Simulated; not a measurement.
# LaCl: response to strain, part 2 of 2

Aim: deform LaCl (zz strain of +2 %) and compute stress, forces and field gradients with LAPW, PAW and all-electron datasets made for the crystal.

DFT PBEsol; a database cell (COD). «Crystal datasets» are all-electron PAW datasets made for this crystal.

## (5) Datasets made for this crystal

File input.yaml:

```yaml
crystal:
  lattice:
    - [2.0513009047, 1.1843191295, 9.3826434]
    - [-2.0513009047, 1.1843191295, 9.3826434]
    - [0.0, -2.368638259, 9.3826434]
  atoms:
    - { symbol: La, position: [0.22101, 0.22101, 0.22101] }
    - { symbol: La, position: [0.77899, 0.77899, 0.77899] }
    - { symbol: Cl, position: [0.3843, 0.3843, 0.3843] }
    - { symbol: Cl, position: [0.6157, 0.6157, 0.6157] }
kpoints:
  mp_grid: { grid: [8, 8, 8] }
scf:
  occupations: { method: fermi_dirac, width: 0.03 }
hamiltonian:
  xc: pbesol
  pseudopotentials: { kind: all_electron, datasets: crystal }
output:
  forces: true
  stress: true
  eigenvalues: true
  efg: { contact_densities: true }
```

Run with:

```bash
dft run input.yaml --threads 1 --pin off --max-ram 4096MiB --backend cpu --events-out ev --progress --plain --runs-dir out
```

Output:

```text
basis.fft_grid_basis auto: the FFT boxes are laid along the combinations [[1, 0, -1], [0, 1, -1], [0, 0, 1]] of the cell's own vectors, 4.103, 4.103 and 9.677 Å long. The dense box has 24×24×50 points. Along the cell's own vectors, as sized, it would have 50×50×50, 4.34 times as many. Of the 12 symmetry operations that the crystal satisfies within crystal.symmetry.tolerance (time reversal apart; of a slab, those that keep its plane) the dense box along the cell's own vectors carries 12, and the one as laid loses 8 of those. basis.fft_grid_basis: typed keeps the cell's own vectors: state it where this run's energies or levels are differenced outside the engine with another run's, or held beside a run that keeps those vectors.
hamiltonian.pseudopotentials.datasets: crystal makes datasets for this crystal and solves the spheres of its atoms anew in each pass: cutoff 240.0 eV, the density's 960.0 eV; for an error of 0.50 meV an atom under PBE, 2.0 meV for the cell; an energy difference from a run of another recipe may be off by several times the error for the cell, under r2SCAN by more, where some 0.1 meV an atom stays at smaller errors; Cl in spheres of 1.376 Å, 7 of its electrons in bands; La in spheres of 1.376 Å, 11 of its electrons in bands
band count auto-derived: 43 (N_el = 36.0; filled up to band 18; 22 by the electrons, moments and atoms)
La: output.efg is read without spin–orbit coupling, which moves field gradients at and beside such atoms by some per cent and up to a factor of two; PAW files take it under magnetization.noncollinear and magnetization.spin_orbit
Engine: dft
Pseudopotentials: kind: all_electron
Pseudopotential: La, paw, valence charge 11, recommended cutoff 240 eV (normal), Koelling and Harmon's equation, gaussian nucleus
Pseudopotential: Cl, paw, valence charge 7, recommended cutoff 240 eV (normal), Koelling and Harmon's equation, gaussian nucleus
Functional definition: PBEsol
  exchange = pbesol_x
  correlation = pbesol_c
Crystal: 4 atoms, lattice volume = 136.765 Å³
Basis set: ecut = 240 eV, 1139 PW (Γ), FFT grids on a1−a3, a2−a3, a3, exchange–correlation on 48×48×100 points (8 copies of the dense FFT grid, shifted against one another)
Bands: 43, of which v1, the nominal top of the filled ones, is band 18 counted from 1 (17 counted from 0)
Symmetry: 12 space group operations
Space group: R-3m (ITA 166), of the structure as read, at distance tolerance 5.2e-5 Å
k-points: 65 of 512
Non-local potential: La, projectors of the file, l = 0: 2, l = 1: 2, l = 2: 1, l = 3: 2
Non-local potential: Cl, projectors of the file, l = 0: 1, l = 1: 1
PAW form: soft (Blöchl's): semilocal exchange-correlation on the pseudo side does not see the compensation charge
PAW one-centre angular grid: La, 590 points (default); XC on its mesh's 1849 points in the sphere
PAW one-centre angular grid: Cl, 110 points (default); XC on its mesh's 1981 points in the sphere
Initial density: superposition of atomic densities (neutral atoms: chi_scale 0, normalization atom)
Initial wavefunctions: pseudopotential atomic-orbital guess
Functional: x = pbesol(κ = 0.804, μ = 0.12345679012345678), c = pbesol(β = 0.046)
iter 1 solved again at ethr=4.53e-3 eV; its pass at ethr=1.00e-1 eV (dr2=1.63e0 eV) is discarded
SCF iter   1: F=—  HF=-487123.451758 eV  |F-HF|=—  |Δ(HF+E_count)|=         —  Δρ=1.90e-2  dr2=1.89e0  ethr=4.53e-3  ⟨swp⟩=4.0  Hψ=17307  notcnv=0
preconditioner: auto → LDOS  [metal: Δε(μ)=0.003 eV  Ē_g=12.453 eV  σ=0.030 eV  W_gap=0.02  n_scr=30 (ndim 8)  ℏωp=18.0 eV  f_vac=0.013  D(μ)=13.48/eV (n_scr^D=180)  β→1.0]
SCF iter   2: F=—  HF=-487123.237595 eV  |F-HF|=—  |Δ(HF+E_count)|=   2.14e-1  Δρ=1.67e-2  dr2=4.93e-1  ethr=4.53e-3  ⟨swp⟩=4.0  Hψ=6866  notcnv=0  defer=4
SCF iter   3: F=—  HF=-487123.095147 eV  |F-HF|=—  |Δ(HF+E_count)|=   1.42e-1  Δρ=5.39e-3  dr2=2.17e-1  ethr=1.37e-3  ⟨swp⟩=3.6  Hψ=7835  notcnv=0  defer=6
SCF iter   4: F=—  HF=-487123.071210 eV  |F-HF|=—  |Δ(HF+E_count)|=   2.39e-2  Δρ=2.68e-3  dr2=6.82e-2  ethr=6.02e-4  ⟨swp⟩=2.5  Hψ=5623  notcnv=0  defer=7
SCF iter   5: F=—  HF=-487123.064652 eV  |F-HF|=—  |Δ(HF+E_count)|=   6.56e-3  Δρ=1.89e-3  dr2=1.68e-2  ethr=1.89e-4  ⟨swp⟩=3.9  Hψ=6428  notcnv=0  defer=2
SCF iter   6: F=—  HF=-487123.061537 eV  |F-HF|=—  |Δ(HF+E_count)|=   3.11e-3  Δρ=7.41e-4  dr2=1.68e-3  ethr=4.65e-5  ⟨swp⟩=3.8  Hψ=5852  notcnv=0  defer=12
SCF iter   7: F=—  HF=-487123.061434 eV  |F-HF|=—  |Δ(HF+E_count)|=   1.03e-4  Δρ=4.62e-4  dr2=4.66e-4  ethr=4.66e-6  ⟨swp⟩=3.4  Hψ=6643  notcnv=0  defer=13
iter 8 solved again at ethr=2.80e-8 eV; its pass at ethr=1.29e-6 eV (dr2=1.01e-5 eV) is discarded
SCF iter   8: F=—  HF=-487123.061364 eV  |F-HF|=—  |Δ(HF+E_count)|=   7.02e-5  Δρ=6.51e-5  dr2=8.02e-6  ethr=2.80e-8  ⟨swp⟩=4.1  Hψ=10121  notcnv=0
eigensolver tolerance schedule: the retry pair's looser diagonalisation over-reported the residual by 0.26 of it (diagonalisation noise at 0.26 of the residual, at the tolerance the schedule requests for it); recorded, not acted on — ethr = c·dr2/N_el stays at c = 1.0e-1
SCF iter   9: F=—  HF=-487123.061367 eV  |F-HF|=—  |Δ(HF+E_count)|=   3.02e-6  Δρ=2.24e-5  dr2=1.18e-6  ethr=2.23e-8  ⟨swp⟩=2.3  Hψ=4038  notcnv=0  defer=1
SCF iter  10: F=-487123.061367 eV  HF=-487123.061367 eV  |F-HF|=1.98e-9  |Δ(HF+E_count)|=   1.60e-7  Δρ=3.73e-6  dr2=1.64e-8  ethr=3.27e-9  ⟨swp⟩=3.2  Hψ=4242  notcnv=0  defer=1
SCF 1 converged in 10 iterations: F = -487123.061370 eV  dr2 = 1.64e-8
  Residual-converged pass: ⟨swp⟩=5.0  Hψ=6780  notcnv=0  max |occ|·‖R‖ = 6.6e-6 eV (tolerance 6.7e-6 eV)  dr2=2.48e-8  dr2_onsite=9.33e-9  max |Δocc| = 8.0e-9
SCF converged after 10 iterations
Free energy (F): -487123.061370 eV
Harris-Foulkes:  -487123.061370 eV  (|F-HF|=1.98e-9)
Internal energy: -487123.027646 eV  (E = F + TS)
E sigma→0 (E₀):  -487123.044508 eV
Entropy (-TS):   -0.033724 eV (-8.431 meV/atom)
Past the cutoff: the bands carry plane waves up to 1.75 times it, of which those up to 1.5 times it add -0.000146 eV an atom, each by itself; the spheres take 0.000069 eV an atom off the energy for waves past 1.75 times it
By the cutoff:   a pressure is off by up to 0.004 GPa (1.2 times the spheres' own share and the shells' term, over an atom's volume, and 0.004 GPa: a bound that held against runs at twice the plane waves)
Past the cutoffs: a stress includes 0.0005 GPa for waves and charges beyond them, in addition to the slope of what the spheres take
In the spheres:  the bands' charges fall short by 2.3e-7 e at most (sound up to 1e-3)
Fermi energy:    9.298832 eV
--- Per-component energies (eV) ---
  The terms above E_closure are by the made datasets' own strengths, without shells solved beside the bands.
--- Forces (eV/Å), atoms counted from 1 ---
  atom   1  La    -0.00000000     0.00000000    -0.04313999
  atom   2  La     0.00000000    -0.00000000     0.04313999
  atom   3  Cl     0.00000000     0.00000000     0.24993485
  atom   4  Cl    -0.00000000    -0.00000000    -0.24993485
  max |Σ_I F_I| component: 5.55e-17 eV/Å
--- Stress (GPa, compression-positive) ---
       -2.251057       0.000000       0.000000
        0.000000      -2.251057      -0.000000
        0.000000      -0.000000      -1.730661
  P = ⅓ Tr σ = -2.0776 GPa (-20.776 kbar)
--- PAW observables at the nuclei: V_zz in 10²¹ V/m², potentials from the cell's mean, atoms counted from 1 ---
  atom   1  La V_zz =    -2.089006   η = 0.0000   by run symmetry: allowed
            electrostatic potential = -9868.835711 V   contact ρ = 2243582.180445 e/Å³
  atom   2  La V_zz =    -2.089006   η = 0.0000   by run symmetry: allowed
            electrostatic potential = -9868.835711 V   contact ρ = 2243582.180445 e/Å³
  atom   3  Cl V_zz =    -0.740696   η = 0.0000   by run symmetry: allowed
            electrostatic potential = -1774.850749 V   contact ρ = 24042.792630 e/Å³
  atom   4  Cl V_zz =    -0.740696   η = 0.0000   by run symmetry: allowed
            electrostatic potential = -1774.850749 V   contact ρ = 24042.792630 e/Å³
--- Band table (eV; the first three rows and the last of 65) ---
  k-point 0: bands = ["-23.9698", "-23.9076", "-8.4519", "-8.1254", "-7.4107", "-7.4107", "-7.3322", "-7.3322", "-6.6262", "-6.2791", "3.7012", "4.5742", "4.5742", "4.6035", "4.7304", "4.7304", "7.9183", "8.8967", "10.3957", "10.4367", "10.4367", "10.5248", "10.5248", "10.5724", "10.7599", "10.7599", "10.7773", "10.7773", "10.8354", "10.8444", "10.9637", "10.9756", "11.0611", "11.0611", "11.1764", "11.4097", "11.4097", "11.9464", "11.9464"]
  k-point 1: bands = ["-23.9608", "-23.9027", "-8.4039", "-8.1599", "-7.5115", "-7.4344", "-7.4239", "-7.3463", "-6.5393", "-6.3024", "3.7819", "4.4633", "4.5581", "4.5905", "4.6666", "4.7352", "8.1712", "8.9034", "9.9049", "10.4357", "10.4834", "10.5270", "10.5414", "10.6269", "10.7261", "10.7304", "10.7629", "10.7787", "10.7999", "10.8297", "10.9251", "10.9938", "11.0112", "11.1579", "11.2717", "11.5689", "11.6479", "11.9476", "12.1059"]
  k-point 2: bands = ["-23.9381", "-23.8916", "-8.3214", "-8.2444", "-7.7832", "-7.4890", "-7.4452", "-7.3819", "-6.4556", "-6.3657", "3.8395", "4.2660", "4.4396", "4.5233", "4.7298", "4.7447", "8.5879", "8.9582", "9.4228", "10.3010", "10.4744", "10.5361", "10.5625", "10.5640", "10.6834", "10.7022", "10.7572", "10.7817", "10.8193", "10.8879", "10.8982", "10.9501", "11.0053", "11.1779", "11.3706", "12.0277", "12.2173", "12.2693", "12.5776"]
  k-point 64: bands = ["-23.9698", "-23.9076", "-8.3894", "-8.2116", "-7.4106", "-7.4106", "-7.3323", "-7.3323", "-6.4955", "-6.3862", "3.7623", "4.4898", "4.5990", "4.5990", "4.7045", "4.7045", "8.2044", "8.7669", "10.4002", "10.4188", "10.4188", "10.5305", "10.5305", "10.5779", "10.6335", "10.7531", "10.7531", "10.7805", "10.7805", "10.9213", "10.9637", "10.9756", "11.0339", "11.0339", "11.1523", "11.4795", "11.4795", "11.8834", "11.8834"]
```

It took 49 s on 1 thread of Arm Neoverse V2, shared host; peak memory 0.96 GiB.

Read from it: pressure -2.08 GPa; no gap; largest force 0.250 eV/Å; Vzz La1 -2.09 (η = 0.00), Cl3 -0.74 (η = 0.00) (10²¹ V/m²).

## (6) Side by side

Stress (GPa, compression positive):

| method | xx | yy | zz | yz | xz | xy |
| --- | --- | --- | --- | --- | --- | --- |
| LAPW | -2.25 | -2.25 | -1.73 | 0.00 | 0.00 | 0.00 |
| PAW | -2.27 | -2.27 | -1.75 | 0.00 | 0.00 | 0.00 |
| crystal datasets | -2.25 | -2.25 | -1.73 | 0.00 | 0.00 | 0.00 |

Forces (eV/Å):

```
atom  LAPW x  LAPW y  LAPW z  PAW x  PAW y   PAW z  crystal datasets x  crystal datasets y  crystal datasets z
 La1   0.000   0.000  -0.043  0.000  0.000  -0.041               0.000               0.000              -0.043
 La2   0.000   0.000   0.043  0.000  0.000   0.041               0.000               0.000               0.043
 Cl3   0.000   0.000   0.250  0.000  0.000   0.253               0.000               0.000               0.250
 Cl4   0.000   0.000  -0.250  0.000  0.000  -0.253               0.000               0.000              -0.250
```

```
          method  pressure (GPa)  largest force (eV/Å)  Vzz La1 (10²¹ V/m²)  Vzz Cl3 (10²¹ V/m²)  SCF cycles, by the record's count
            LAPW           -2.08                 0.250                    –                    –                                 11
             PAW           -2.09                 0.253                -2.06                -0.74                                  9
crystal datasets           -2.08                 0.250                -2.09                -0.74                                 10
```

## (7) Results

What follows sums up all 2 parts.

| quantity | value |
| --- | --- |
| pressure | LAPW -2.08, PAW -2.09, crystal datasets -2.08 GPa |
| largest shear or deviatoric stress (LAPW) | 0.35 GPa |

In words: The largest part of the stress beyond the pressure is 0.35 GPa in size, in the zz component; the atoms are carried along and not relaxed. No run of the undeformed cell stands beside it, so pressure and stress hold what the given cell had before the change, as far as its symmetry allows. PAW: stress within 0.02 GPa of LAPW, forces within 3 meV/Å. Crystal datasets: stress within 0.01 GPa of LAPW, forces within 1 meV/Å. Spin-orbit coupling is left out, though the cell holds La; in elements this heavy it can shift bands and gaps by tenths of an eV.
